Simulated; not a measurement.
Crystal: SnSe2.

```
Sn Se
1.0
     3.81100    0.00000    0.00000
    -1.90550    3.30042    0.00000
     0.00000    0.00000    6.13600
Sn Se
1 2
Direct
  0.00000 0.00000 0.00000
  0.66667 0.33333 0.75100
  0.33333 0.66667 0.24900
```

- Program: an electronic-structure code
- Task: relaxation of cell and atoms
- Functional: BPBE
- Potentials or basis: built-in PAW
- Cutoff: 420 eV (not typed: the program's choice for these potentials)
- k mesh: 8 × 8 × 5
- Occupations: fermi-dirac, width 0.05 eV
- Spin: no spin polarisation

At the start: volume 25.73 Å³/atom.

Problem. Where does the relaxation end?

Solution. It ends after 21 steps and the volume is 39.90 Å³/atom (+55.1 %); space group P-3m1 (No. 164, to 0.05 Å).

Step by step:
| step | energy change (eV) | largest force (eV/Å) | volume (Å³) |
| --- | --- | --- | --- |
| 1 | 0.0000 | 0.7677 | 77.18 |
| 2 | -0.0996 | 0.0503 | 81.97 |
| 3 | -0.1093 | 0.0195 | 84.38 |
| 4 | -0.1196 | 0.0075 | 86.66 |
| 5 | -0.1265 | 0.0395 | 90.04 |
| 6 | -0.1281 | 0.0077 | 92.09 |
| 7 | -0.1281 | 0.0006 | 92.78 |
| 8 | -0.1358 | 0.0040 | 92.78 |
| 9 | -0.1402 | 0.0769 | 95.99 |
| 10 | -0.1425 | 0.1602 | 99.33 |
| 11 | -0.1485 | 0.0075 | 102.59 |
| 12 | -0.1498 | 0.0542 | 106.44 |
| 13 | -0.1500 | 0.0004 | 106.74 |
| 14 | -0.1552 | 0.0029 | 106.74 |
| 15 | -0.1570 | 0.0015 | 109.21 |
| 16 | -0.1589 | 0.0289 | 113.08 |
| 17 | -0.1599 | 0.0322 | 116.95 |
| 18 | -0.1598 | 0.0136 | 120.21 |
| 19 | -0.1600 | 0.0123 | 119.46 |
| 20 | -0.1599 | 0.0005 | 119.70 |
| 21 | -0.1629 | 0.0013 | 119.70 |

Final structure:
```yaml
crystal:
  lattice:
    - [3.87257, 0.00000, 0.00000]
    - [-1.93628, 3.35374, 0.00000]
    - [0.00000, 0.00000, 9.21648]
  atoms:
    - { symbol: Sn, position: [0.00000, 0.00000, 0.00000] }
    - { symbol: Se, position: [0.66667, 0.33333, 0.82727] }
    - { symbol: Se, position: [0.33333, 0.66667, 0.17273] }
```

Caveat: the volume moved by over 15 %; the plane-wave basis is chosen anew once the cell has moved, so the energies of steps on either side of that aren't comparable; the volume moved by +55 % from the deposited cell, more than functionals usually miss; the PAW data sets come from PBE, with cores solved anew for the run's functional, which leaves a small shift of forces and pressure.

Cost: the BPBE cell relaxation behind this (3 atoms in its input) took 81 s (wall time) on 2 threads of Arm Neoverse V1, with a peak memory of 0.46 GiB. Launch command: `dft run input.yaml --threads 2 --pin off --max-ram 5120MiB --backend cpu --events-out ev --progress --plain --runs-dir out`. The host was shared, so the time is rough. The program was a development build.
